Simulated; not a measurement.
**C₆H₁₃N₃Zr: one molecule under many settings**

Aim: run C₆H₁₃N₃Zr under a spread of inputs, and see what each costs and gives.

Method: the settings change from run to run; program: unnamed code, Gaussian basis.

### Step 1. The relaxed structure

The structure was relaxed beforehand with PBE0-D4 in a triple-zeta def2 set. Zr takes a core potential in def2 sets; no spin-orbit term is included.

SMILES `C[C@@]12[C@H]3[C@H]4[C@H]5[C@@H]1[Zr]4532([NH2])([NH2])[NH2]`, 23 atoms, charge 0, spin multiplicity 1.

Atoms are counted from 1 here; the program's logs count them from 0.

Bond lengths: C1–C2 1.491 Å, C1–H11 1.094 Å, C1–H12 1.092 Å, C1–H13 1.092 Å, C2–C3 1.410 Å, C2–C6 1.417 Å, C2–Zr7 2.575 Å, C3–C4 1.414 Å, C3–Zr7 2.554 Å, C3–H14 1.081 Å, C4–C5 1.410 Å, C4–Zr7 2.529 Å, C4–H15 1.081 Å, C5–C6 1.410 Å, C5–Zr7 2.537 Å, C5–H16 1.080 Å, C6–Zr7 2.546 Å, C6–H17 1.082 Å and more. Angles: C2–C1–H11 110.7°, C2–C1–H12 111.3°, C2–C1–H13 111.4°, H11–C1–H12 107.7°, H11–C1–H13 107.3°, H12–C1–H13 108.2°, C1–C2–C3 126.6°, C1–C2–C6 126.3°, C1–C2–Zr7 122.1°, C3–C2–C6 107.0°, C3–C2–Zr7 73.2°, C6–C2–Zr7 72.8°, C2–C3–C4 108.7°, C2–C3–Zr7 74.9°, C2–C3–H14 125.5°, C4–C3–Zr7 72.9°, C4–C3–H14 125.8°, Zr7–C3–H14 117.4° and more.

### Step 2. revPBE/def2-TZVPD

Set apart from the defaults: finite nuclei, high accuracy.

The input, in.yaml:

```yaml
crystal:
  periodic: [false, false, false]
  atoms:
    - {symbol: C, position_ang: [0.354044, 2.654131, -0.371808]}
    - {symbol: C, position_ang: [-0.406284, 1.507754, 0.203710]}
    - {symbol: C, position_ang: [-0.227887, 0.936527, 1.480349]}
    - {symbol: C, position_ang: [-1.199365, -0.073830, 1.663939]}
    - {symbol: C, position_ang: [-1.994474, -0.124466, 0.500849]}
    - {symbol: C, position_ang: [-1.498520, 0.837557, -0.402091]}
    - {symbol: Zr, position_ang: [0.314186, -0.935464, -0.170057]}
    - {symbol: N, position_ang: [-0.591785, -2.420565, -1.261451]}
    - {symbol: N, position_ang: [1.425003, -1.937500, 1.235406]}
    - {symbol: N, position_ang: [1.699176, -0.145037, -1.463118]}
    - {symbol: H, position_ang: [-0.157912, 3.599255, -0.167145]}
    - {symbol: H, position_ang: [0.455191, 2.559738, -1.454627]}
    - {symbol: H, position_ang: [1.354628, 2.726678, 0.060145]}
    - {symbol: H, position_ang: [0.540193, 1.211352, 2.189667]}
    - {symbol: H, position_ang: [-1.311107, -0.697804, 2.539062]}
    - {symbol: H, position_ang: [-2.813694, -0.804190, 0.320740]}
    - {symbol: H, position_ang: [-1.879371, 1.035533, -1.394918]}
    - {symbol: H, position_ang: [-1.397672, -2.366496, -1.867560]}
    - {symbol: H, position_ang: [-0.354177, -3.394797, -1.131991]}
    - {symbol: H, position_ang: [1.197442, -2.168149, 2.191341]}
    - {symbol: H, position_ang: [2.404922, -2.136730, 1.083772]}
    - {symbol: H, position_ang: [1.943027, -0.624727, -2.319315]}
    - {symbol: H, position_ang: [2.144446, 0.761240, -1.464912]}
basis:
  gaussian: {orbitals: def2-TZVPD, nuclear_model: gaussian}
hamiltonian: {xc: {name: revPBE}}
accuracy: high
output: {forces: true}
```

Command:

```console
$ dft run in.yaml --threads 4 --pin off --events-out ev --progress --plain --max-ram 66560MiB --backend cuda --devices 0, --max-vram 37GiB
```

The program printed:

```text
Functional definition: revPBE
  name "revPBE"
  cite "Zhang & Yang, Phys. Rev. Lett. 80, 890 (1998) doi:10.1103/PhysRevLett.80.890"
  cite "Perdew, Burke & Ernzerhof, Phys. Rev. Lett. 77, 3865 (1996) doi:10.1103/PhysRevLett.77.3865"
  parameter kappa = 1.245
  parameter beta = 0.06672455060314922
  exchange = pbe_x(kappa = kappa, mu = beta*pi^2/3)
  correlation = pbe_c(beta = beta)
8238 factors; integrals over basis functions are off by at most 2.7e-8 eV
mean field evaluation 1: about -12143.8218 eV, gradient 1.5e2 eV
mean field evaluation 2: about -11938.4299 eV, gradient 3.1e2 eV
mean field evaluation 4: about -12184.7097 eV, gradient 4.9e1 eV
mean field evaluation 8: about -12190.6716 eV, gradient 6.6e-1 eV
mean field evaluation 16: about -12190.6642 eV, gradient 4.6e-3 eV
mean field -12190.66415042 eV, -447.9986443991 hartree, gradient 8.2e-8 eV, S^2 0.000000; 0 other end points of the search recorded, 0 dependent functions left out
the calculation of the forces begins
reference -12190.66416144 eV, -447.9986448040 hartree; 41, 41 occupied and 449, 449 virtual orbitals, 8238 factors
Total energy: -12190.66416144 eV, -447.9986448040 hartree
Atom 0 at     0.354044     2.654131    -0.371808 Å, force     0.063922     0.126070    -0.042969 eV/Å
Atom 1 at    -0.406284     1.507754     0.203710 Å, force     0.159571     0.320717    -0.145998 eV/Å
Atom 2 at    -0.227887     0.936527     1.480349 Å, force     0.253555     0.168285     0.408167 eV/Å
Atom 3 at    -1.199365    -0.073830     1.663939 Å, force    -0.105033    -0.205057     0.460053 eV/Å
Atom 4 at    -1.994474    -0.124466     0.500849 Å, force    -0.465407    -0.244339    -0.049202 eV/Å
Atom 5 at    -1.498520     0.837557    -0.402091 Å, force    -0.260923     0.147572    -0.399274 eV/Å
Atom 6 at     0.314186    -0.935464    -0.170057 Å, force    -0.125175     0.097755     0.066192 eV/Å
Atom 7 at    -0.591785    -2.420565    -1.261451 Å, force     0.092490     0.036120    -0.058537 eV/Å
Atom 8 at     1.425003    -1.937500     1.235406 Å, force    -0.043483    -0.080019    -0.067262 eV/Å
Atom 9 at     1.699176    -0.145037    -1.463118 Å, force     0.058644    -0.074045     0.068725 eV/Å
Atom 10 at    -0.157912     3.599255    -0.167145 Å, force    -0.115599     0.264493     0.040784 eV/Å
Atom 11 at     0.455191     2.559738    -1.454627 Å, force     0.028603     0.028569    -0.268528 eV/Å
Atom 12 at     1.354628     2.726678     0.060145 Å, force     0.250497     0.058769     0.095087 eV/Å
Atom 13 at     0.540193     1.211352     2.189667 Å, force     0.192626     0.077283     0.196883 eV/Å
Atom 14 at    -1.311107    -0.697804     2.539062 Å, force    -0.039859    -0.158155     0.238168 eV/Å
Atom 15 at    -2.813694    -0.804190     0.320740 Å, force    -0.230235    -0.167553    -0.038242 eV/Å
Atom 16 at    -1.879371     1.035533    -1.394918 Å, force    -0.111653     0.055684    -0.259143 eV/Å
Atom 17 at    -1.397672    -2.366496    -1.867560 Å, force    -0.352193    -0.009851    -0.261916 eV/Å
Atom 18 at    -0.354177    -3.394797    -1.131991 Å, force     0.067175    -0.426006     0.034399 eV/Å
Atom 19 at     1.197442    -2.168149     2.191341 Å, force    -0.066975    -0.107889     0.423324 eV/Å
Atom 20 at     2.404922    -2.136730     1.083772 Å, force     0.420634    -0.093936    -0.025727 eV/Å
Atom 21 at     1.943027    -0.624727    -2.319315 Å, force     0.122550    -0.174841    -0.376867 eV/Å
Atom 22 at     2.144446     0.761240    -1.464912 Å, force     0.206269     0.360372    -0.038119 eV/Å
Dipole moment:    -0.001394     0.069093    -0.010056 e Å
```

Wall time 23 s (1 × H100 (card shared with other runs) with 4 threads, shared host); peak host memory 2.1 GiB.

Largest force 0.528 eV/Å, dipole 0.34 D.

### Step 3. rPW86-PBE/def2-mTZVPP

Changes to in.yaml since step 2:

```diff
@@ -27,5 +27,3 @@
 basis:
-  gaussian: {orbitals: def2-TZVPD, nuclear_model: gaussian}
-hamiltonian: {xc: {name: revPBE}}
-accuracy: high
-output: {forces: true}
+  gaussian: {orbitals: def2-mTZVPP}
+hamiltonian: {xc: {name: rPW86-PBE}}
```

Command:

```console
$ dft run in.yaml --threads 4 --pin off --events-out ev --progress --plain --max-ram 66560MiB --backend cpu
```

The program printed:

```text
Functional definition: rPW86-PBE
  name "rPW86-PBE"
  cite "Murray, Lee & Langreth, J. Chem. Theory Comput. 5, 2754 (2009) doi:10.1021/ct900365q"
  cite "Perdew, Burke & Ernzerhof, Phys. Rev. Lett. 77, 3865 (1996) doi:10.1103/PhysRevLett.77.3865"
  parent pbe
  exchange = rpw86_x
  correlation = pbe_c
2641 factors; their error is unknown
mean field evaluation 1: about -12169.6194 eV, gradient 1.6e2 eV
mean field evaluation 2: about -11961.7795 eV, gradient 3.2e2 eV
mean field evaluation 4: about -12213.8515 eV, gradient 4.6e1 eV
mean field evaluation 8: about -12219.2010 eV, gradient 7.2e-1 eV
mean field evaluation 16: about -12219.1503 eV, gradient 6.3e-3 eV
mean field -12219.15032442 eV, -449.0454919847 hartree, gradient 3.7e-5 eV, S^2 0.000000; 0 other end points of the search recorded, 0 dependent functions left out
reference -12219.15053604 eV, -449.0454997618 hartree; 41, 41 occupied and 243, 243 virtual orbitals, 2641 factors
Total energy: -12219.15053604 eV, -449.0454997618 hartree
```

Wall time 16 s (4 threads, shared host).

### Step 4. SVWN5/def2-mTZVP

Changes to in.yaml since step 3:

```diff
@@ -27,3 +27,4 @@
 basis:
-  gaussian: {orbitals: def2-mTZVPP}
-hamiltonian: {xc: {name: rPW86-PBE}}
+  gaussian: {orbitals: def2-mTZVP}
+hamiltonian: {xc: {name: SVWN5}}
+output: {forces: true}
```

The command is unchanged.

The program printed:

```text
Functional definition: SVWN5
  name "SVWN5"
  cite "Dirac, Proc. Camb. Phil. Soc. 26, 376 (1930) doi:10.1017/S0305004100016108"
  cite "Slater, Phys. Rev. 81, 385 (1951) doi:10.1103/PhysRev.81.385"
  cite "Vosko, Wilk & Nusair, Can. J. Phys. 58, 1200 (1980) doi:10.1139/p80-159"
  exchange = slater_x
  correlation = vwn5_c
2411 factors; their error is unknown
mean field evaluation 1: about -12042.1226 eV, gradient 1.6e2 eV
mean field evaluation 2: about -11823.7972 eV, gradient 3.2e2 eV
mean field evaluation 4: about -12088.0432 eV, gradient 4.6e1 eV
mean field evaluation 8: about -12093.2867 eV, gradient 8.3e-1 eV
mean field evaluation 16: about -12093.1970 eV, gradient 1.0e-2 eV
mean field -12093.19699413 eV, -444.4167924710 hartree, gradient 4.8e-5 eV, S^2 0.000000; 0 other end points of the search recorded, 0 dependent functions left out
the calculation of the forces begins
reference -12093.19708520 eV, -444.4167958177 hartree; 41, 41 occupied and 202, 202 virtual orbitals, 2411 factors
Total energy: -12093.19708520 eV, -444.4167958177 hartree
Atom 0 at     0.354044     2.654131    -0.371808 Å, force    -0.327843    -0.521088     0.261582 eV/Å
Atom 1 at    -0.406284     1.507754     0.203710 Å, force     0.175628     0.166354    -0.132868 eV/Å
Atom 2 at    -0.227887     0.936527     1.480349 Å, force    -0.276594    -0.135756    -0.249103 eV/Å
Atom 3 at    -1.199365    -0.073830     1.663939 Å, force     0.107324     0.206360    -0.333490 eV/Å
Atom 4 at    -1.994474    -0.124466     0.500849 Å, force     0.334173     0.220202     0.018438 eV/Å
Atom 5 at    -1.498520     0.837557    -0.402091 Å, force     0.143059    -0.102900     0.354013 eV/Å
Atom 6 at     0.314186    -0.935464    -0.170057 Å, force    -0.185014     0.175842     0.113148 eV/Å
Atom 7 at    -0.591785    -2.420565    -1.261451 Å, force     0.362284     0.467964     0.254766 eV/Å
Atom 8 at     1.425003    -1.937500     1.235406 Å, force    -0.373748     0.199387    -0.490671 eV/Å
Atom 9 at     1.699176    -0.145037    -1.463118 Å, force    -0.376372    -0.291698     0.455636 eV/Å
Atom 10 at    -0.157912     3.599255    -0.167145 Å, force    -0.131055     0.266701     0.046568 eV/Å
Atom 11 at     0.455191     2.559738    -1.454627 Å, force     0.034087    -0.044841    -0.340250 eV/Å
Atom 12 at     1.354628     2.726678     0.060145 Å, force     0.297475     0.019742     0.129770 eV/Å
Atom 13 at     0.540193     1.211352     2.189667 Å, force     0.270847     0.099933     0.240102 eV/Å
Atom 14 at    -1.311107    -0.697804     2.539062 Å, force    -0.038697    -0.213593     0.303784 eV/Å
Atom 15 at    -2.813694    -0.804190     0.320740 Å, force    -0.283659    -0.239954    -0.064147 eV/Å
Atom 16 at    -1.879371     1.035533    -1.394918 Å, force    -0.121654     0.078920    -0.341928 eV/Å
Atom 17 at    -1.397672    -2.366496    -1.867560 Å, force    -0.494310     0.091539    -0.359687 eV/Å
Atom 18 at    -0.354177    -3.394797    -1.131991 Å, force     0.171293    -0.552899     0.115768 eV/Å
Atom 19 at     1.197442    -2.168149     2.191341 Å, force    -0.199495    -0.116960     0.581004 eV/Å
Atom 20 at     2.404922    -2.136730     1.083772 Å, force     0.568068    -0.084378    -0.131097 eV/Å
Atom 21 at     1.943027    -0.624727    -2.319315 Å, force     0.101466    -0.311571    -0.494108 eV/Å
Atom 22 at     2.144446     0.761240    -1.464912 Å, force     0.242736     0.622694     0.062769 eV/Å
Dipole moment:     0.051310     0.011477    -0.042045 e Å
```

It took 7.5 s on 4 threads, shared host.

Largest force 0.671 eV/Å, dipole 0.32 D.

### Step 5. SVWN5/def2-mTZVP

This run has charge -1, multiplicity 2, restricted open-shell orbitals, high accuracy.

Changes to in.yaml since step 4:

```diff
@@ -28,3 +28,5 @@
   gaussian: {orbitals: def2-mTZVP}
+total_charge: -1
+magnetization: {spin_polarized: false, initial_magnetization: 1}
 hamiltonian: {xc: {name: SVWN5}}
-output: {forces: true}
+accuracy: high
```

The command is unchanged.

The program printed:

```text
Functional definition: SVWN5
  name "SVWN5"
  cite "Dirac, Proc. Camb. Phil. Soc. 26, 376 (1930) doi:10.1017/S0305004100016108"
  cite "Slater, Phys. Rev. 81, 385 (1951) doi:10.1103/PhysRev.81.385"
  cite "Vosko, Wilk & Nusair, Can. J. Phys. 58, 1200 (1980) doi:10.1139/p80-159"
  exchange = slater_x
  correlation = vwn5_c
5239 factors; integrals over basis functions are off by at most 2.0e-8 eV
mean field evaluation 1: about -12046.5027 eV, gradient 1.4e2 eV
mean field evaluation 2: about -12046.4827 eV, gradient 1.4e2 eV
mean field evaluation 4: about -12076.2643 eV, gradient 7.4e1 eV
mean field evaluation 8: about -12091.9178 eV, gradient 1.1e1 eV
mean field evaluation 16: about -12092.3141 eV, gradient 6.6e-2 eV
mean field evaluation 32: about -12092.3141 eV, gradient 2.0e-5 eV
mean field evaluation 64: about -11635.6743 eV, gradient 3.3e2 eV
mean field evaluation 96: about -12091.9719 eV, gradient 9.9e-1 eV
mean field evaluation 128: about -12092.2930 eV, gradient 1.3e0 eV
mean field evaluation 160: about -12073.3812 eV, gradient 1.7e1 eV
mean field -12092.31408929 eV, -444.3843463166 hartree, gradient 2.6e-8 eV, S^2 0.750000; 10 other end points of the search recorded, 0 dependent functions left out
reference -12092.31409492 eV, -444.3843465235 hartree; 42, 41 occupied and 201, 202 virtual orbitals, 5239 factors
Total energy: -12092.31409492 eV, -444.3843465235 hartree
```

Run time: 99 s. Hardware: 4 threads, shared host; peak memory 2.3 GiB.

### Step 6. r2SCAN0/def2-mTZVPP

Changes to in.yaml since step 5:

```diff
@@ -27,6 +27,3 @@
 basis:
-  gaussian: {orbitals: def2-mTZVP}
-total_charge: -1
-magnetization: {spin_polarized: false, initial_magnetization: 1}
-hamiltonian: {xc: {name: SVWN5}}
-accuracy: high
+  gaussian: {orbitals: def2-mTZVPP}
+hamiltonian: {xc: {name: r2SCAN0}}
```

The command is unchanged.

The program printed:

```text
Functional definition: r2SCAN0
  name "r2SCAN0"
  cite "Bursch, Neugebauer, Ehlert & Grimme, J. Chem. Phys. 156, 134105 (2022) doi:10.1063/5.0086040"
  cite "Furness, Kaplan, Ning, Perdew & Sun, J. Phys. Chem. Lett. 11, 8208 (2020) doi:10.1021/acs.jpclett.0c02405"
  cite "Furness, Kaplan, Ning, Perdew & Sun, J. Phys. Chem. Lett. 11, 9248 (2020) doi:10.1021/acs.jpclett.0c03077"
  parent r2scan
  parameter a = 0.25
  parameter k0 = 0.174
  parameter k1 = 0.065
  parameter a1 = 4.9479
  exchange = (1 - a)*r2scan_x(k0 = k0, k1 = k1, a1 = a1) + a*exact_x
  correlation = r2scan_c
2704 factors; their error is unknown
mean field evaluation 1: about -12157.8816 eV, gradient 1.1e2 eV
mean field evaluation 2: about -12124.9449 eV, gradient 1.6e2 eV
mean field evaluation 4: about -12184.0601 eV, gradient 8.6e0 eV
mean field evaluation 8: about -12184.2548 eV, gradient 2.3e-1 eV
mean field evaluation 16: about -12184.2757 eV, gradient 7.9e-4 eV
mean field -12184.27565269 eV, -447.7638714378 hartree, gradient 4.0e-5 eV, S^2 0.000000; 0 other end points of the search recorded, 0 dependent functions left out
reference -12184.27567641 eV, -447.7638723093 hartree; 41, 41 occupied and 243, 243 virtual orbitals, 2704 factors
Total energy: -12184.27567641 eV, -447.7638723093 hartree
```

It took 20 s on 4 threads, shared host.

### Step 7. PBE-QIDH/STO-3G

This run has charge -1, multiplicity 2, atoms shaken by 0.03 Å, the search for lower states set to off.

The input, in.yaml:

```yaml
crystal:
  periodic: [false, false, false]
  atoms:
    - {symbol: C, position_ang: [0.323152, 2.613664, -0.327021]}
    - {symbol: C, position_ang: [-0.353945, 1.490722, 0.144231]}
    - {symbol: C, position_ang: [-0.202115, 0.962713, 1.511241]}
    - {symbol: C, position_ang: [-1.215388, -0.065820, 1.705436]}
    - {symbol: C, position_ang: [-2.036937, -0.082517, 0.502613]}
    - {symbol: C, position_ang: [-1.442006, 0.855772, -0.360314]}
    - {symbol: Zr, position_ang: [0.346001, -0.980610, -0.157815]}
    - {symbol: N, position_ang: [-0.614458, -2.384190, -1.238509]}
    - {symbol: N, position_ang: [1.371564, -1.947099, 1.226095]}
    - {symbol: N, position_ang: [1.653148, -0.173928, -1.473223]}
    - {symbol: H, position_ang: [-0.142949, 3.645371, -0.143735]}
    - {symbol: H, position_ang: [0.478908, 2.553319, -1.378610]}
    - {symbol: H, position_ang: [1.398950, 2.777700, 0.098658]}
    - {symbol: H, position_ang: [0.562063, 1.211646, 2.225544]}
    - {symbol: H, position_ang: [-1.309647, -0.639375, 2.551064]}
    - {symbol: H, position_ang: [-2.828374, -0.829945, 0.299282]}
    - {symbol: H, position_ang: [-1.893780, 1.080827, -1.410665]}
    - {symbol: H, position_ang: [-1.417311, -2.326483, -1.892177]}
    - {symbol: H, position_ang: [-0.319519, -3.370669, -1.169213]}
    - {symbol: H, position_ang: [1.228911, -2.147586, 2.174086]}
    - {symbol: H, position_ang: [2.379760, -2.114007, 1.060718]}
    - {symbol: H, position_ang: [1.944600, -0.629792, -2.323358]}
    - {symbol: H, position_ang: [2.140557, 0.768846, -1.451600]}
basis:
  gaussian: {orbitals: STO-3G}
total_charge: -1
magnetization: {spin_polarized: true, initial_magnetization: 1}
hamiltonian: {xc: {name: PBE-QIDH}}
scf: {lower_state_search: off}
output: {forces: true}
```

The command is unchanged.

The program printed:

```text
Functional definition: PBE-QIDH
  name "PBE-QIDH"
  cite "Brémond, Sancho-García, Pérez-Jiménez & Adamo, J. Chem. Phys. 141, 031101 (2014) doi:10.1063/1.4890314"
  cite "Perdew, Burke & Ernzerhof, Phys. Rev. Lett. 77, 3865 (1996) doi:10.1103/PhysRevLett.77.3865"
  parameter a = 3^(-1/3)
  parameter c = 1/3
  exchange = (1 - a)*pbe_x + a*exact_x
  correlation = (1 - c)*pbe_c + c*(mp2_os + mp2_ss)
these checks for a lower state are left out or cut short: starts, cluster_reference, orbital_swaps, neighbouring_geometries, increment
1152 factors; integrals over basis functions are off by at most 6.3e-5 eV
mean field evaluation 1: about -106090.5819 eV, gradient 2.4e1 eV
mean field evaluation 2: about -106090.8023 eV, gradient 2.4e1 eV
mean field evaluation 4: about -106094.9526 eV, gradient 3.1e0 eV
mean field evaluation 8: about -106095.0539 eV, gradient 2.2e-1 eV
mean field evaluation 16: about -106095.1314 eV, gradient 4.1e-2 eV
mean field -106095.13097534 eV, -3898.9241494810 hartree, gradient 1.5e-6 eV, S^2 0.779180; 0 other end points of the search recorded, 0 dependent functions left out
23 core orbitals not correlated: weight in the atoms' cores, before any rotation towards them, 0.999 or more for the frozen orbitals, at most 0.000 for the correlated occupied ones
reference -106095.13098649 eV, -3898.9241498908 hartree; 33, 32 occupied and 29, 30 virtual orbitals, 1152 factors
second order -18.91332580 eV of doubles, -0.00000000 eV of singles
the calculation of the forces begins
Total energy: -106101.43542842 eV, -3899.1558338585 hartree
Atom 0 at     0.323152     2.613664    -0.327021 Å, force     4.548349     6.492854    -0.301361 eV/Å
Atom 1 at    -0.353945     1.490722     0.144231 Å, force     0.876526    -3.257151     4.737124 eV/Å
Atom 2 at    -0.202115     0.962713     1.511241 Å, force     0.055330    -0.662830    -0.114331 eV/Å
Atom 3 at    -1.215388    -0.065820     1.705436 Å, force     0.868557     0.694204    -3.684637 eV/Å
Atom 4 at    -2.036937    -0.082517     0.502613 Å, force     1.362511    -1.456471     1.655725 eV/Å
Atom 5 at    -1.442006     0.855772    -0.360314 Å, force    -4.447718    -0.995385    -5.919547 eV/Å
Atom 6 at     0.346001    -0.980610    -0.157815 Å, force    -5.645250     5.234982     1.472711 eV/Å
Atom 7 at    -0.614458    -2.384190    -1.238509 Å, force     0.214666    -0.425643    -0.324079 eV/Å
Atom 8 at     1.371564    -1.947099     1.226095 Å, force     2.009445    -0.719787    -1.875624 eV/Å
Atom 9 at     1.653148    -0.173928    -1.473223 Å, force     1.272163     1.832693     0.007286 eV/Å
Atom 10 at    -0.142949     3.645371    -0.143735 Å, force     0.134418    -1.477412    -0.161455 eV/Å
Atom 11 at     0.478908     2.553319    -1.378610 Å, force     0.106445     0.149087    -1.695272 eV/Å
Atom 12 at     1.398950     2.777700     0.098658 Å, force    -2.280020    -0.853403    -0.591611 eV/Å
Atom 13 at     0.562063     1.211646     2.225544 Å, force     0.310121     0.310574     0.193302 eV/Å
Atom 14 at    -1.309647    -0.639375     2.551064 Å, force    -0.673046    -1.674628     2.601912 eV/Å
Atom 15 at    -2.828374    -0.829945     0.299282 Å, force     0.370950     0.873550    -0.092213 eV/Å
Atom 16 at    -1.893780     1.080827    -1.410665 Å, force     1.124038    -0.479976     2.305207 eV/Å
Atom 17 at    -1.417311    -2.326483    -1.892177 Å, force    -0.008262    -0.236418    -0.086162 eV/Å
Atom 18 at    -0.319519    -3.370669    -1.169213 Å, force    -0.328199    -0.641178    -0.240099 eV/Å
Atom 19 at     1.228911    -2.147586     2.174086 Å, force    -0.707285    -1.168234     3.443477 eV/Å
Atom 20 at     2.379760    -2.114007     1.060718 Å, force     0.499932     0.216749     0.288171 eV/Å
Atom 21 at     1.944600    -0.629792    -2.323358 Å, force     0.860036    -0.677777    -1.515126 eV/Å
Atom 22 at     2.140557     0.768846    -1.451600 Å, force    -0.523709    -1.078399    -0.103399 eV/Å
Dipole moment:     0.198976    -0.174480    -0.301942 e Å
Checks for a lower state left out: starts, cluster_reference, orbital_swaps, neighbouring_geometries, increment
```

Run time: 38 s. Hardware: 4 threads, shared host.

Largest force 7.933 eV/Å, ⟨S²⟩ 0.779.

(Continued in part 2 of 2.)

Hardware used for the timed runs behind this: 4 threads (processor not recorded), plus one NVIDIA H100 GPU for one of the runs. Some GPUs were shared, and the program was a development build.
